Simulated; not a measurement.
**SrP2: from a guess to a relaxed structure**

Where does this trial cell of SrP2 go when cell and atoms are let free?

Program: an electronic-structure code. Level of theory: DFT PBE, scalar-relativistic, plane waves, PAW. These are calculated values, not measurements.

## (1) The starting structure

It takes space group P-3m1 (No. 164, trigonal). Conventional cell: a = 4.042 Å, b = 4.042 Å, c = 18.000 Å, α = 90.00°, β = 90.00°, γ = 120.00°. Around Sr (site symmetry -3m) lie 6 P at 2.84 Å. P (site symmetry 3m) is surrounded by 3 Sr at 2.84 Å.

Structure file:

```
Sr P
1.0
     4.04163    0.00000    0.00000
    -2.02082    3.50015    0.00000
     0.00000    0.00000   18.00000
Sr P
1 2
Direct
  0.00000 0.00000 0.50000
  0.66667 0.33333 0.40969
  0.33333 0.66667 0.59031
```

The cell is invented: species swapped into a sheet modelled on a layer of PrAs2, with P on the As sites and Sr on the Pr sites. Its size is a rough estimate.

Only a and b are periodic; c spans vacuum, so the box's volume, pressure and space group aren't properties of the sheet.

## (2) The guess as it stands, on a coarse mesh

input.yaml reads:

```yaml
crystal:
  lattice:
    - [4.04163036, 0.0, 0.0]
    - [-2.02081518, 3.50015468, 0.0]
    - [0.0, 0.0, 18.0]
  atoms:
    - { symbol: Sr, position: [0.0, 0.0, 0.5] }
    - { symbol: P, position: [0.66666667, 0.33333333, 0.4096874] }
    - { symbol: P, position: [0.33333333, 0.66666667, 0.5903126] }
  periodic: [true, true, false]
basis:
  ecutwfc: 420
kpoints:
  mp_grid: { grid: [6, 6, 1] }
hamiltonian:
  xc: pbe
scf:
  occupations: { method: gaussian, width: 0.1 }
  lower_state_search: "off"
output:
  forces: true
  stress: true
  eigenvalues: true
```

The run is started by

```console
dft run input.yaml --threads 1 --pin off --max-ram 2560MiB --backend cpu --events-out ev --progress --plain --runs-dir out
```

The program printed, cut to the lines that bear on the results:

```text
[...]
SCF converged after 8 iterations
Free energy (F): -5052.345995 eV
[...]
E sigma→0 (E₀):  -5052.325575 eV
Entropy (-TS):   -0.040840 eV (-13.613 meV/atom)
Fermi energy:    -5.958760 eV
[...]
--- Forces (eV/Å), atoms counted from 1 ---
  atom   1  Sr     0.00000000    -0.00000000     0.00000000
  atom   2  P      0.00000000     0.00000000    -0.35680852
  atom   3  P     -0.00000000    -0.00000000     0.35680852
[...]
--- 2D stress c σ (N/m, compression-positive) ---
        2.995791       0.000000       0.000000
        0.000000       2.995791       0.000000
        0.000000       0.000000       0.000000
  P = ½ c Tr σ = 2.9958 N/m
--- Band table (eV; the first three rows and the last of 7) ---
  k-point 0: bands = ["-39.0754", "-21.4771", "-21.1171", "-21.1171", "-15.0974", "-14.1156", "-7.6227", "-6.1131", "-6.1131", "-5.6608", "-4.7685", "-4.7685", "-0.9551", "-0.8170"]
[...]
```

Run time: 3.9 s. Hardware: 1 thread of Arm Neoverse V2, shared host; peak memory 0.5 GiB.

The probe gives largest force 0.36 eV/Å, gap on this mesh none (metal). A guess like this is first relaxed loosely on the coarse mesh.

(Continued in part 2 of 3.)
